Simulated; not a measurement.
# Mn23C6: a trial structure relaxed, part 2 of 3

Where does Mn23C6 go from the start given, structure listed in a database for this formula (Fm-3m, No. 225)?

DFT PBE, scalar-relativistic, plane waves, PAW. Earlier steps stand in the parts before.

### Step 3. A loose first relaxation

Input file input.yaml:

```yaml
crystal:
  lattice:
    - [0.0, 5.2480996514, 5.2480996514]
    - [5.2480996514, 0.0, 5.2480996514]
    - [5.2480996514, 5.2480996514, 0.0]
  atoms:
    - { symbol: Mn, position: [0.5, 0.5, 0.5], spin: -1.94 }
    - { symbol: Mn, position: [0.75, 0.75, 0.75], spin: -2.78 }
    - { symbol: Mn, position: [0.25, 0.25, 0.25], spin: -2.78 }
    - { symbol: Mn, position: [0.88211786, 0.88211786, 0.88211786], spin: 1.56 }
    - { symbol: Mn, position: [0.64635359, 0.11788214, 0.11788214], spin: 1.56 }
    - { symbol: Mn, position: [0.11788214, 0.64635359, 0.11788214], spin: 1.56 }
    - { symbol: Mn, position: [0.11788214, 0.11788214, 0.64635359], spin: 1.56 }
    - { symbol: Mn, position: [0.88211786, 0.35364641, 0.88211786], spin: 1.56 }
    - { symbol: Mn, position: [0.88211786, 0.88211786, 0.35364641], spin: 1.56 }
    - { symbol: Mn, position: [0.35364641, 0.88211786, 0.88211786], spin: 1.56 }
    - { symbol: Mn, position: [0.11788214, 0.11788214, 0.11788214], spin: 1.56 }
    - { symbol: Mn, position: [0.5, 0.83368068, 0.5], spin: 0.81 }
    - { symbol: Mn, position: [0.83368068, 0.5, 0.5], spin: 0.81 }
    - { symbol: Mn, position: [0.5, 0.83368068, 0.16631932], spin: 0.81 }
    - { symbol: Mn, position: [0.16631932, 0.5, 0.83368068], spin: 0.81 }
    - { symbol: Mn, position: [0.83368068, 0.5, 0.16631932], spin: 0.81 }
    - { symbol: Mn, position: [0.5, 0.5, 0.83368068], spin: 0.81 }
    - { symbol: Mn, position: [0.16631932, 0.83368068, 0.5], spin: 0.81 }
    - { symbol: Mn, position: [0.5, 0.16631932, 0.83368068], spin: 0.81 }
    - { symbol: Mn, position: [0.5, 0.5, 0.16631932], spin: 0.81 }
    - { symbol: Mn, position: [0.83368068, 0.16631932, 0.5], spin: 0.81 }
    - { symbol: Mn, position: [0.16631932, 0.5, 0.5], spin: 0.81 }
    - { symbol: Mn, position: [0.5, 0.16631932, 0.5], spin: 0.81 }
    - { symbol: C, position: [0.77525994, 0.22474006, 0.77525994] }
    - { symbol: C, position: [0.77525994, 0.22474006, 0.22474006] }
    - { symbol: C, position: [0.22474006, 0.77525994, 0.77525994] }
    - { symbol: C, position: [0.22474006, 0.22474006, 0.77525994] }
    - { symbol: C, position: [0.77525994, 0.77525994, 0.22474006] }
    - { symbol: C, position: [0.22474006, 0.77525994, 0.22474006] }
basis:
  ecutwfc: 420
kpoints:
  mp_grid: { grid: [4, 4, 4] }
hamiltonian:
  xc: pbe
scf:
  occupations: { method: gaussian, width: 0.1 }
  lower_state_search: "off"
output:
  forces: true
  stress: true
  eigenvalues: true
  populations: true
magnetization:
  spin_polarized: true
relax:
  adjacent_minimum: "off"
  f_tol: 0.04
  max_steps: 70
  cell: { stress_tol: 0.4 }
```

The run is started by

```sh
$ dft run input.yaml --threads 4 --pin off --max-ram 10240MiB --backend cpu --events-out ev --progress --plain --runs-dir out
```

What it wrote:

```text
Warning: RAYON_NUM_THREADS=4 ignored (pool sized by the plan → 4); use --threads N
[... 9 set-up lines as earlier in the session ...]
Crystal: 29 atoms, lattice volume = 289.092 Å³
Basis set: ecut = 420 eV, 5673 PW (Γ), exchange–correlation on 100×100×100 points (8 copies of the dense FFT grid, shifted against one another)
Bands: 240, of which v1, the nominal top of the filled ones, is band 185 counted from 1 (184 counted from 0)
[... 2 set-up lines as earlier in the session ...]
Magnetic group: BNS 225.116 (UNI 1618), of the structure as read, at distance tolerance 6.6e-5 Å
k-points: 8 of 64
[... 6 set-up lines as earlier in the session ...]
Starting moments: Σ|m| = 29.7 μB on 23 of 29 sites
[... 2 set-up lines as earlier in the session ...]
SCF iter   1: F=—  HF=-91185.425232 eV  |F-HF|=—  |Δ(HF+E_count)|=         —  Δρ=7.99e-2 (↑7.99e-2 ↓5.17e-2)  dr2=8.91e1  dr2_m=1.55e0  M=13.321 μB ∫|m|=25.438 μB  β_m=0.30  ethr=3.10e-3  ⟨swp⟩=5.1  Hψ=11687  notcnv=0  defer=6
preconditioner: auto → Kerker (q_TF=auto, 2.842 Å⁻¹)  [metal: Δε(μ)=0.017 eV  Ē_g=5.407 eV  σ=0.100 eV  W_gap=0.10  n_scr=112 (ndim 8)  ℏωp=29.7 eV  f_vac=0.000  D(μ)=34.16/eV (n_scr^D=530)]
spin=Collinear: Kerker preconditioning applied to the charge; magnetization (m = ρ↑ − ρ↓) channel mixes plain (no charge-response kernel on spin).
SCF iter   2: F=—  HF=-91186.888717 eV  |F-HF|=—  |Δ(HF+E_count)|=    1.46e0  Δρ=1.06e-1 (↑8.76e-2 ↓1.06e-1)  dr2=1.25e2  dr2_m=1.40e0  M=12.741 μB ∫|m|=24.664 μB  β_m=0.30  ethr=3.10e-3  ⟨swp⟩=3.0  Hψ=7251  notcnv=0  defer=634
SCF iter   3: F=—  HF=-91182.438374 eV  |F-HF|=—  |Δ(HF+E_count)|=    4.45e0  Δρ=2.65e-2 (↑2.65e-2 ↓2.45e-2)  dr2=1.67e1  dr2_m=2.76e-1  M=13.538 μB ∫|m|=26.288 μB  β_m=0.30  ethr=3.10e-3  ⟨swp⟩=3.2  Hψ=10174  notcnv=0  defer=608
SCF iter   4: F=—  HF=-91181.841432 eV  |F-HF|=—  |Δ(HF+E_count)|=   5.97e-1  Δρ=2.22e-2 (↑2.22e-2 ↓2.03e-2)  dr2=7.05e0  dr2_m=2.38e-1  M=14.004 μB ∫|m|=27.034 μB  β_m=0.30  ethr=3.10e-3  ⟨swp⟩=2.9  Hψ=4600  notcnv=0  defer=603
SCF iter   5: F=—  HF=-91181.690285 eV  |F-HF|=—  |Δ(HF+E_count)|=   1.51e-1  Δρ=1.30e-2 (↑1.27e-2 ↓1.30e-2)  dr2=2.46e0  dr2_m=1.23e-1  M=13.809 μB ∫|m|=27.254 μB  β_m=1.00  ethr=1.91e-3  ⟨swp⟩=2.2  Hψ=4852  notcnv=0  defer=621
SCF iter   6: F=—  HF=-91181.660775 eV  |F-HF|=—  |Δ(HF+E_count)|=   2.95e-2  Δρ=1.42e-2 (↑1.08e-2 ↓1.42e-2)  dr2=1.86e0  dr2_m=3.92e-2  M=13.637 μB ∫|m|=27.622 μB  β_m=0.30  ethr=6.67e-4  ⟨swp⟩=3.4  Hψ=5126  notcnv=0  defer=618
SCF iter   7: F=—  HF=-91181.620480 eV  |F-HF|=—  |Δ(HF+E_count)|=   4.03e-2  Δρ=4.99e-3 (↑4.99e-3 ↓3.81e-3)  dr2=8.90e-2  dr2_m=3.68e-2  M=13.820 μB ∫|m|=28.003 μB  β_m=1.00  ethr=5.03e-4  ⟨swp⟩=2.7  Hψ=4317  notcnv=0  defer=619
SCF iter   8: F=—  HF=-91181.601766 eV  |F-HF|=—  |Δ(HF+E_count)|=   1.87e-2  Δρ=3.28e-3 (↑3.28e-3 ↓1.71e-3)  dr2=4.69e-2  dr2_m=9.74e-3  M=13.891 μB ∫|m|=28.377 μB  β_m=1.00  ethr=2.41e-5  ⟨swp⟩=2.1  Hψ=5067  notcnv=0  defer=615
SCF iter   9: F=—  HF=-91181.614176 eV  |F-HF|=—  |Δ(HF+E_count)|=   1.24e-2  Δρ=2.24e-3 (↑1.49e-3 ↓2.24e-3)  dr2=3.56e-2  dr2_m=2.53e-3  M=13.936 μB ∫|m|=28.564 μB  β_m=1.00  ethr=1.27e-5  ⟨swp⟩=2.0  Hψ=4730  notcnv=0  defer=615
SCF iter  10: F=—  HF=-91181.634104 eV  |F-HF|=—  |Δ(HF+E_count)|=   1.99e-2  Δρ=1.12e-3 (↑1.12e-3 ↓1.07e-3)  dr2=7.69e-4  dr2_m=2.99e-3  M=13.982 μB ∫|m|=28.747 μB  β_m=1.00  ethr=9.65e-6  ⟨swp⟩=1.8  Hψ=3872  notcnv=0  defer=615
SCF iter  11: F=—  HF=-91181.645386 eV  |F-HF|=—  |Δ(HF+E_count)|=   1.13e-2  Δρ=1.10e-3 (↑1.10e-3 ↓6.81e-4)  dr2=1.56e-3  dr2_m=1.94e-3  M=14.025 μB ∫|m|=28.904 μB  β_m=1.00  ethr=2.08e-7  ⟨swp⟩=2.0  Hψ=5260  notcnv=0  defer=615
SCF iter  12: F=—  HF=-91181.654176 eV  |F-HF|=—  |Δ(HF+E_count)|=   8.79e-3  Δρ=8.55e-4 (↑6.89e-4 ↓8.55e-4)  dr2=5.94e-4  dr2_m=1.49e-3  M=14.061 μB ∫|m|=29.039 μB  β_m=0.30  ethr=2.08e-7  ⟨swp⟩=2.4  Hψ=5306  notcnv=0  defer=615
Mixer restart at iter 12: flushing history
spin-set hold released at iteration 12 (site moments contracting): the magnetisation degrees of freedom join the quasi-Newton model from the next iteration; the mixer history was flushed
SCF iter  13: F=—  HF=-91181.662115 eV  |F-HF|=—  |Δ(HF+E_count)|=   7.94e-3  Δρ=1.28e-3 (↑1.28e-3 ↓9.73e-4)  dr2=1.07e-3  dr2_m=3.24e-3  M=14.089 μB ∫|m|=29.140 μB  β_m=0.65  ethr=1.61e-7  ⟨swp⟩=2.0  Hψ=6045  notcnv=0  defer=615
SCF iter  14: F=—  HF=-91181.671388 eV  |F-HF|=—  |Δ(HF+E_count)|=   9.27e-3  Δρ=2.27e-3 (↑1.19e-3 ↓2.27e-3)  dr2=1.62e-2  dr2_m=6.12e-3  M=14.145 μB ∫|m|=29.332 μB  β_m=0.37  ethr=1.61e-7  ⟨swp⟩=2.1  Hψ=6310  notcnv=0  defer=615
SCF iter  15: F=—  HF=-91181.675200 eV  |F-HF|=—  |Δ(HF+E_count)|=   3.81e-3  Δρ=1.83e-3 (↑1.83e-3 ↓9.75e-4)  dr2=4.07e-3  dr2_m=5.08e-3  M=14.216 μB ∫|m|=29.579 μB  β_m=0.73  ethr=1.61e-7  ⟨swp⟩=2.4  Hψ=6090  notcnv=0  defer=615
SCF iter  16: F=—  HF=-91181.685525 eV  |F-HF|=—  |Δ(HF+E_count)|=   1.03e-2  Δρ=3.95e-3 (↑3.06e-3 ↓3.95e-3)  dr2=1.51e-1  dr2_m=1.95e-3  M=14.276 μB ∫|m|=29.864 μB  β_m=0.18  ethr=1.61e-7  ⟨swp⟩=2.6  Hψ=6655  notcnv=0  defer=615  recentre
SCF iter  17: F=—  HF=-91181.675922 eV  |F-HF|=—  |Δ(HF+E_count)|=   9.60e-3  Δρ=8.20e-4 (↑8.20e-4 ↓6.07e-4)  dr2=5.30e-4  dr2_m=1.30e-3  M=14.258 μB ∫|m|=29.727 μB  β_m=0.41  ethr=1.61e-7  ⟨swp⟩=2.9  Hψ=6772  notcnv=0  defer=615
SCF iter  18: F=—  HF=-91181.678933 eV  |F-HF|=—  |Δ(HF+E_count)|=   3.01e-3  Δρ=7.37e-4 (↑2.57e-4 ↓7.37e-4)  dr2=2.04e-3  dr2_m=4.06e-4  M=14.405 μB ∫|m|=30.193 μB  β_m=0.46  ethr=1.44e-7  ⟨swp⟩=2.8  Hψ=6222  notcnv=0  defer=615
SCF iter  19: F=—  HF=-91181.678941 eV  |F-HF|=—  |Δ(HF+E_count)|=   8.33e-6  Δρ=3.86e-4 (↑3.86e-4 ↓2.43e-4)  dr2=1.81e-4  dr2_m=2.50e-4  M=14.412 μB ∫|m|=30.230 μB  β_m=0.73  ethr=1.44e-7  ⟨swp⟩=2.0  Hψ=4741  notcnv=0  defer=615
SCF iter  20: F=—  HF=-91181.679088 eV  |F-HF|=—  |Δ(HF+E_count)|=   1.46e-4  Δρ=1.60e-4 (↑1.60e-4 ↓1.28e-4)  dr2=6.39e-5  dr2_m=4.57e-5  M=14.429 μB ∫|m|=30.238 μB  β_m=0.86  ethr=4.89e-8  ⟨swp⟩=2.0  Hψ=4742  notcnv=0  defer=615
SCF iter  21: F=—  HF=-91181.679008 eV  |F-HF|=—  |Δ(HF+E_count)|=   8.02e-5  Δρ=7.99e-5 (↑7.99e-5 ↓4.78e-5)  dr2=2.89e-5  dr2_m=2.71e-6  M=14.451 μB ∫|m|=30.286 μB  β_m=0.82  ethr=1.73e-8  ⟨swp⟩=2.1  Hψ=5837  notcnv=0  defer=622
SCF iter  22: F=—  HF=-91181.679004 eV  |F-HF|=—  |Δ(HF+E_count)|=   3.78e-6  Δρ=4.79e-5 (↑4.79e-5 ↓1.82e-5)  dr2=1.06e-5  dr2_m=1.64e-6  M=14.453 μB ∫|m|=30.291 μB  β_m=0.84  ethr=7.84e-9  ⟨swp⟩=2.5  Hψ=5907  notcnv=0  defer=622
SCF iter  23: F=—  HF=-91181.679005 eV  |F-HF|=—  |Δ(HF+E_count)|=   1.15e-6  Δρ=5.07e-5 (↑4.15e-5 ↓5.07e-5)  dr2=3.56e-5  dr2_m=3.55e-7  M=14.452 μB ∫|m|=30.289 μB  β_m=0.66  ethr=2.88e-9  ⟨swp⟩=2.0  Hψ=4557  notcnv=0  defer=622  recentre
SCF iter  24: F=—  HF=-91181.679004 eV  |F-HF|=—  |Δ(HF+E_count)|=   7.00e-7  Δρ=3.29e-5 (↑3.29e-5 ↓2.80e-5)  dr2=1.19e-5  dr2_m=3.97e-7  M=14.451 μB ∫|m|=30.287 μB  β_m=0.55  ethr=2.88e-9  ⟨swp⟩=2.0  Hψ=4573  notcnv=0  defer=622
SCF iter  25: F=—  HF=-91181.679004 eV  |F-HF|=—  |Δ(HF+E_count)|=   4.89e-7  Δρ=1.81e-5 (↑1.81e-5 ↓4.71e-6)  dr2=1.53e-6  dr2_m=1.70e-7  M=14.451 μB ∫|m|=30.285 μB  β_m=0.65  ethr=2.88e-9  ⟨swp⟩=2.0  Hψ=3903  notcnv=0  defer=622
SCF iter  26: F=—  HF=-91181.679004 eV  |F-HF|=—  |Δ(HF+E_count)|=   4.86e-8  Δρ=7.04e-6 (↑7.04e-6 ↓4.91e-6)  dr2=1.38e-7  dr2_m=7.10e-8  M=14.451 μB ∫|m|=30.286 μB  β_m=0.82  ethr=4.15e-10  ⟨swp⟩=2.0  Hψ=3903  notcnv=0  defer=622
SCF iter  27: F=—  HF=-91181.679004 eV  |F-HF|=—  |Δ(HF+E_count)|=   6.41e-8  Δρ=7.95e-6 (↑7.95e-6 ↓6.97e-6)  dr2=6.73e-7  dr2_m=2.74e-8  M=14.451 μB ∫|m|=30.287 μB  β_m=0.82  ethr=2.71e-11  ⟨swp⟩=9.4  Hψ=14904  notcnv=0
SCF iter  28: F=-91181.679004 eV  HF=-91181.679004 eV  |F-HF|=8.53e-8  |Δ(HF+E_count)|=   2.07e-8  Δρ=3.46e-6 (↑1.55e-6 ↓3.46e-6)  dr2=9.07e-8  dr2_m=4.09e-9  M=14.451 μB ∫|m|=30.287 μB  ethr=2.71e-11  ⟨swp⟩=2.3  Hψ=11506  notcnv=0
SCF 1 converged in 28 iterations: F = -91181.679004 eV  dr2 = 9.07e-8
relax step   1: F+E_penalty+E_count = -91181.67900375 eV  Δ(F+E_penalty+E_count) = +0.000e0 eV  max|allowed force component| = 5.991e-2 eV/Å  Δτ_max = 0.0000 Å  P = -6.791 GPa  Ω = 289.092 Å³  (28 SCF iters, dr2 threshold 1.00e-7 eV, accepted)
[... 25 lines left out ...]
relax step   2: F+E_penalty+E_count = -91181.82772368 eV  Δ(F+E_penalty+E_count) = -1.487e-1 eV  max|allowed force component| = 4.602e-2 eV/Å  Δτ_max = 0.0017 Å  P = -3.208 GPa  Ω = 284.456 Å³  energy of the carried Pulay correction = +4.601e-3 eV  (16 SCF iters, dr2 threshold 2.90e-6 eV, accepted)
[... 39 lines left out ...]
relax step   4: F+E_penalty+E_count = -91181.86254695 eV  Δ(F+E_penalty+E_count) = +8.029e-3 eV  max|allowed force component| = 2.026e-2 eV/Å  Δτ_max = 0.0000 Å  P = +0.183 GPa  Ω = 280.475 Å³  stress off target by 1.83e-1 GPa  SCF on the basis re-selected at this cell (its energy is not comparable with the rows above)  (8 SCF iters)
[... 1 line left out ...]
SCF converged after 8 iterations
Magnetization: 13.1566 μB (191.0783 up, 177.9217 down)
Absolute magnetization: 27.2932 μB (∫|ρ↑−ρ↓|, with the PAW one-centre terms)
Spin contamination: 4.7536 ħ² per cell (⟨S²⟩ above its minimum at these occupations)
Per-site moments (μB) at R_I (Å): [(-1.4389264023495811, 1.0124222021121114), (-2.3329784528408832, 0.9813051743174994), (-2.3329784528408832, 0.9813051743174994), (1.2581774368980636, 0.8478059629743367), (1.258177436898063, 0.8478059629743373), (1.258177436898063, 0.8478059629743373), (1.2581774368980616, 0.8478059629743372), (1.2581774368980632, 0.8478059629743372), (1.2581774368980618, 0.8478059629743375), (1.2581774368980623, 0.8478059629743372), (1.2581774368980645, 0.8478059629743381), (0.6729754764451295, 0.853850149077833), (0.672975476445129, 0.853850149077833), (0.6729754764451298, 0.8538501490778324), (0.6729754764451301, 0.8538501490778326), (0.6729754764451297, 0.8538501490778324), (0.6729754764451297, 0.853850149077833), (0.6729754764451292, 0.8538501490778322), (0.6729754764451298, 0.8538501490778326), (0.6729754764451289, 0.8538501490778322), (0.6729754764451298, 0.8538501490778322), (0.6729754764451285, 0.8538501490778322), (0.6729754764451291, 0.8538501490778322), (-0.075634625180812, 0.8478059629743367), (-0.07563462518081215, 0.8478059629743373), (-0.07563462518081206, 0.8478059629743367), (-0.0756346251808117, 0.8478059629743372), (-0.07563462518081224, 0.8478059629743367), (-0.07563462518081186, 0.8478059629743373)]
Free energy (F): -91181.862547 eV
Harris-Foulkes:  -91181.862547 eV  (|F-HF|=1.34e-9)
Internal energy: -91181.724385 eV  (E = F + TS)
E sigma→0 (E₀):  -91181.793466 eV
Entropy (-TS):   -0.138162 eV (-4.764 meV/atom)
Fermi energy:    19.839140 eV
--- Per-component energies (eV) ---
  E_band       = -3610.958908
  E_kinetic    = 7632.643990
  E_local      = -37862.430660  (includes V_loc(G=0)·N_el)
  E_nonlocal   = 5621.217447
  E_hartree    = 15786.509008
  E_xc         = -2952.904646
  E_vxc        = -3772.882313  (∫ρ·V_xc dr)
  E_paw        = -30429.096105  (= ΣΔE_a)
  E_vpaw       = -6802.538674  (= ΣTr[D̂ρ^β])
  E_aug_tail   = -0.000181  (compensation charges beyond the density's cutoff)
  E_ewald      = -48977.663239
  E_smearing   = -0.138162  (= −TS)
  E_closure    = -0.000000  (closes the sum)
  Σ components = -91181.862547   (vs F -91181.862547, Δ=0.00e0)
--- Forces (eV/Å), atoms counted from 1 ---
  atom   1  Mn     0.00000000    -0.00000000     0.00000000
  atom   2  Mn     0.00000000     0.00000000     0.00000000
  atom   3  Mn    -0.00000000    -0.00000000    -0.00000000
  atom   4  Mn     0.00692465     0.00692465     0.00692465
  atom   5  Mn    -0.00692465     0.00692465     0.00692465
  atom   6  Mn     0.00692465    -0.00692465     0.00692465
  atom   7  Mn     0.00692465     0.00692465    -0.00692465
  atom   8  Mn    -0.00692465     0.00692465    -0.00692465
  atom   9  Mn    -0.00692465    -0.00692465     0.00692465
  atom  10  Mn     0.00692465    -0.00692465    -0.00692465
  atom  11  Mn    -0.00692465    -0.00692465    -0.00692465
  atom  12  Mn    -0.00196191    -0.00000000    -0.00196191
  atom  13  Mn     0.00000000    -0.00196191    -0.00196191
  atom  14  Mn    -0.00000000     0.00196191    -0.00196191
  atom  15  Mn    -0.00196191     0.00000000     0.00196191
  atom  16  Mn     0.00196191    -0.00000000    -0.00196191
  atom  17  Mn    -0.00196191    -0.00196191     0.00000000
  atom  18  Mn    -0.00196191     0.00196191     0.00000000
  atom  19  Mn     0.00000000    -0.00196191     0.00196191
  atom  20  Mn     0.00196191     0.00196191    -0.00000000
  atom  21  Mn     0.00196191    -0.00196191    -0.00000000
  atom  22  Mn     0.00000000     0.00196191     0.00196191
  atom  23  Mn     0.00196191     0.00000000     0.00196191
  atom  24  C     -0.00000000     0.02025565    -0.00000000
  atom  25  C     -0.02025565     0.00000000     0.00000000
  atom  26  C      0.02025565    -0.00000000    -0.00000000
  atom  27  C      0.00000000    -0.00000000    -0.02025565
  atom  28  C     -0.00000000     0.00000000     0.02025565
  atom  29  C      0.00000000    -0.02025565     0.00000000
  max |Σ_I F_I| component: 3.55e-17 eV/Å
--- Stress (GPa, compression-positive) ---
        0.183003      -0.000000      -0.000000
       -0.000000       0.183003      -0.000000
        0.000000      -0.000000       0.183003
  P = ⅓ Tr σ = 0.1830 GPa (1.830 kbar)
--- Band table (eV; the first three rows and the last of 16) ---
[... 4 lines left out ...]
--- Relaxed structure (3 steps of the walk, 3 accepted, 1 SCFs on fresh bases) ---
  F+E_penalty+E_count = -91181.86254695 eV   max|allowed force component| = 2.026e-2 eV/Å   (the final SCF, on the basis selected at the relaxed cell)
  cell:  # Å, volume = 280.4752 Å³
    - [-2.929838918914965e-34, 5.195430110099998, 5.195430110099998]
    - [5.195430110099998, -5.732293537007539e-35, 5.195430110099998]
    - [5.195430110099998, 5.195430110099998, -1.592303760279872e-34]
  atoms:
    - { symbol: Mn, position: [0.5, 0.5, 0.5] }
    - { symbol: Mn, position: [0.75, 0.75, 0.75] }
    - { symbol: Mn, position: [0.25, 0.25, 0.25] }
    - { symbol: Mn, position: [0.8821806873612128, 0.8821806873612128, 0.8821806873612128] }
    - { symbol: Mn, position: [0.6465420620836381, 0.11781931263878731, 0.11781931263878731] }
    - { symbol: Mn, position: [0.11781931263878731, 0.6465420620836381, 0.11781931263878731] }
    - { symbol: Mn, position: [0.1178193126387873, 0.1178193126387873, 0.6465420620836381] }
    - { symbol: Mn, position: [0.8821806873612128, 0.3534579379163618, 0.8821806873612127] }
    - { symbol: Mn, position: [0.8821806873612128, 0.8821806873612128, 0.3534579379163618] }
    - { symbol: Mn, position: [0.3534579379163618, 0.8821806873612128, 0.8821806873612127] }
    - { symbol: Mn, position: [0.1178193126387873, 0.1178193126387873, 0.1178193126387873] }
    - { symbol: Mn, position: [0.5, 0.8340420981242791, 0.5] }
    - { symbol: Mn, position: [0.8340420981242791, 0.5, 0.5] }
    - { symbol: Mn, position: [0.49999999999999994, 0.8340420981242791, 0.1659579018757209] }
    - { symbol: Mn, position: [0.16595790187572085, 0.49999999999999994, 0.8340420981242791] }
    - { symbol: Mn, position: [0.8340420981242791, 0.49999999999999994, 0.1659579018757209] }
    - { symbol: Mn, position: [0.5, 0.5, 0.8340420981242791] }
    - { symbol: Mn, position: [0.16595790187572085, 0.8340420981242791, 0.5] }
    - { symbol: Mn, position: [0.49999999999999994, 0.16595790187572085, 0.8340420981242791] }
    - { symbol: Mn, position: [0.5, 0.5, 0.1659579018757208] }
    - { symbol: Mn, position: [0.8340420981242791, 0.16595790187572085, 0.5] }
    - { symbol: Mn, position: [0.1659579018757208, 0.5, 0.5] }
    - { symbol: Mn, position: [0.5, 0.1659579018757208, 0.5] }
    - { symbol: C, position: [0.7755921863756253, 0.22440781362437456, 0.7755921863756252] }
    - { symbol: C, position: [0.7755921863756251, 0.22440781362437479, 0.22440781362437484] }
    - { symbol: C, position: [0.22440781362437456, 0.7755921863756253, 0.7755921863756252] }
    - { symbol: C, position: [0.22440781362437479, 0.22440781362437479, 0.7755921863756251] }
    - { symbol: C, position: [0.7755921863756253, 0.7755921863756253, 0.22440781362437456] }
    - { symbol: C, position: [0.22440781362437479, 0.7755921863756251, 0.22440781362437484] }
--- Löwdin populations: 29 sites ---
  site symbol       q [e]    m [muB]
     0     Mn     14.7685    -1.5624
     1     Mn     14.6408    -2.5583
     2     Mn     14.6408    -2.5583
     3     Mn     14.5583     1.4426
     4     Mn     14.5583     1.4426
     5     Mn     14.5583     1.4426
     6     Mn     14.5583     1.4426
     7     Mn     14.5583     1.4426
     8     Mn     14.5583     1.4426
     9     Mn     14.5583     1.4426
    10     Mn     14.5583     1.4426
    11     Mn     14.6735     0.7503
    12     Mn     14.6735     0.7503
    13     Mn     14.6735     0.7503
    14     Mn     14.6735     0.7503
    15     Mn     14.6735     0.7503
    16     Mn     14.6735     0.7503
    17     Mn     14.6735     0.7503
    18     Mn     14.6735     0.7503
    19     Mn     14.6735     0.7503
    20     Mn     14.6735     0.7503
    21     Mn     14.6735     0.7503
    22     Mn     14.6735     0.7503
    23      C      4.8286    -0.1116
    24      C      4.8286    -0.1116
    25      C      4.8286    -0.1116
    26      C      4.8286    -0.1116
    27      C      4.8286    -0.1116
    28      C      4.8286    -0.1116
  spilling = 0.009296 (of n_electrons = 369.000000)
```

Wall time 2.3 min (4 threads of Intel Xeon Platinum 8375C at 2.90GHz (Ice Lake), shared host); peak memory 2.2 GiB.

Relaxation path:

| step | E - E(step 1) (eV/cell) | largest force component (eV/Å) | pressure (GPa) | volume (Å³) |
| --- | --- | --- | --- | --- |
| 1 | 0.0000 | 0.0599 | -6.79 | 289.09 |
| 2 | -0.1487 | 0.0460 | -3.21 | 284.46 |
| 3 | -0.1916 | 0.0204 | 0.20 | 280.48 |
| 4 | -0.1835 | 0.0203 | 0.18 | 280.48 |

Step 1 is the start. Step 4 repeats the geometry before it on a plane-wave basis chosen anew for that cell, so its energy need not be comparable with the rows above.

|  | before | after | change |
| --- | --- | --- | --- |
| a (Å) | 7.422 | 7.347 | -1.0 % |
| b (Å) | 7.422 | 7.347 | -1.0 % |
| c (Å) | 7.422 | 7.347 | -1.0 % |
| volume (Å³/atom) | 9.97 | 9.67 | -3.0 % |
| shortest distance (Å) | 2.078 | 2.055 | -1.1 % |
| space group (0.01 Å) | Fm-3m | Fm-3m | same |

The run keeps the 48 symmetry operations of the start, so it could not have lowered the symmetry.

Per atom:

```csv
atom,moment in the atom's sphere (μB),Löwdin electrons
Mn1,-1.44,14.77
Mn2,-2.33,14.64
Mn3,-2.33,14.64
Mn4,1.26,14.56
Mn5,1.26,14.56
Mn6,1.26,14.56
Mn7,1.26,14.56
Mn8,1.26,14.56
Mn9,1.26,14.56
Mn10,1.26,14.56
Mn11,1.26,14.56
Mn12,0.67,14.67
Mn13,0.67,14.67
Mn14,0.67,14.67
Mn15,0.67,14.67
Mn16,0.67,14.67
Mn17,0.67,14.67
Mn18,0.67,14.67
Mn19,0.67,14.67
Mn20,0.67,14.67
Mn21,0.67,14.67
Mn22,0.67,14.67
Mn23,0.67,14.67
C24,-0.08,4.83
C25,-0.08,4.83
C26,-0.08,4.83
C27,-0.08,4.83
C28,-0.08,4.83
C29,-0.08,4.83
```

The Löwdin counts miss 3.43 of the 369 electrons, which the atomic orbitals do not span, so they are no charges.

(Part 2 of 3 ends here.)
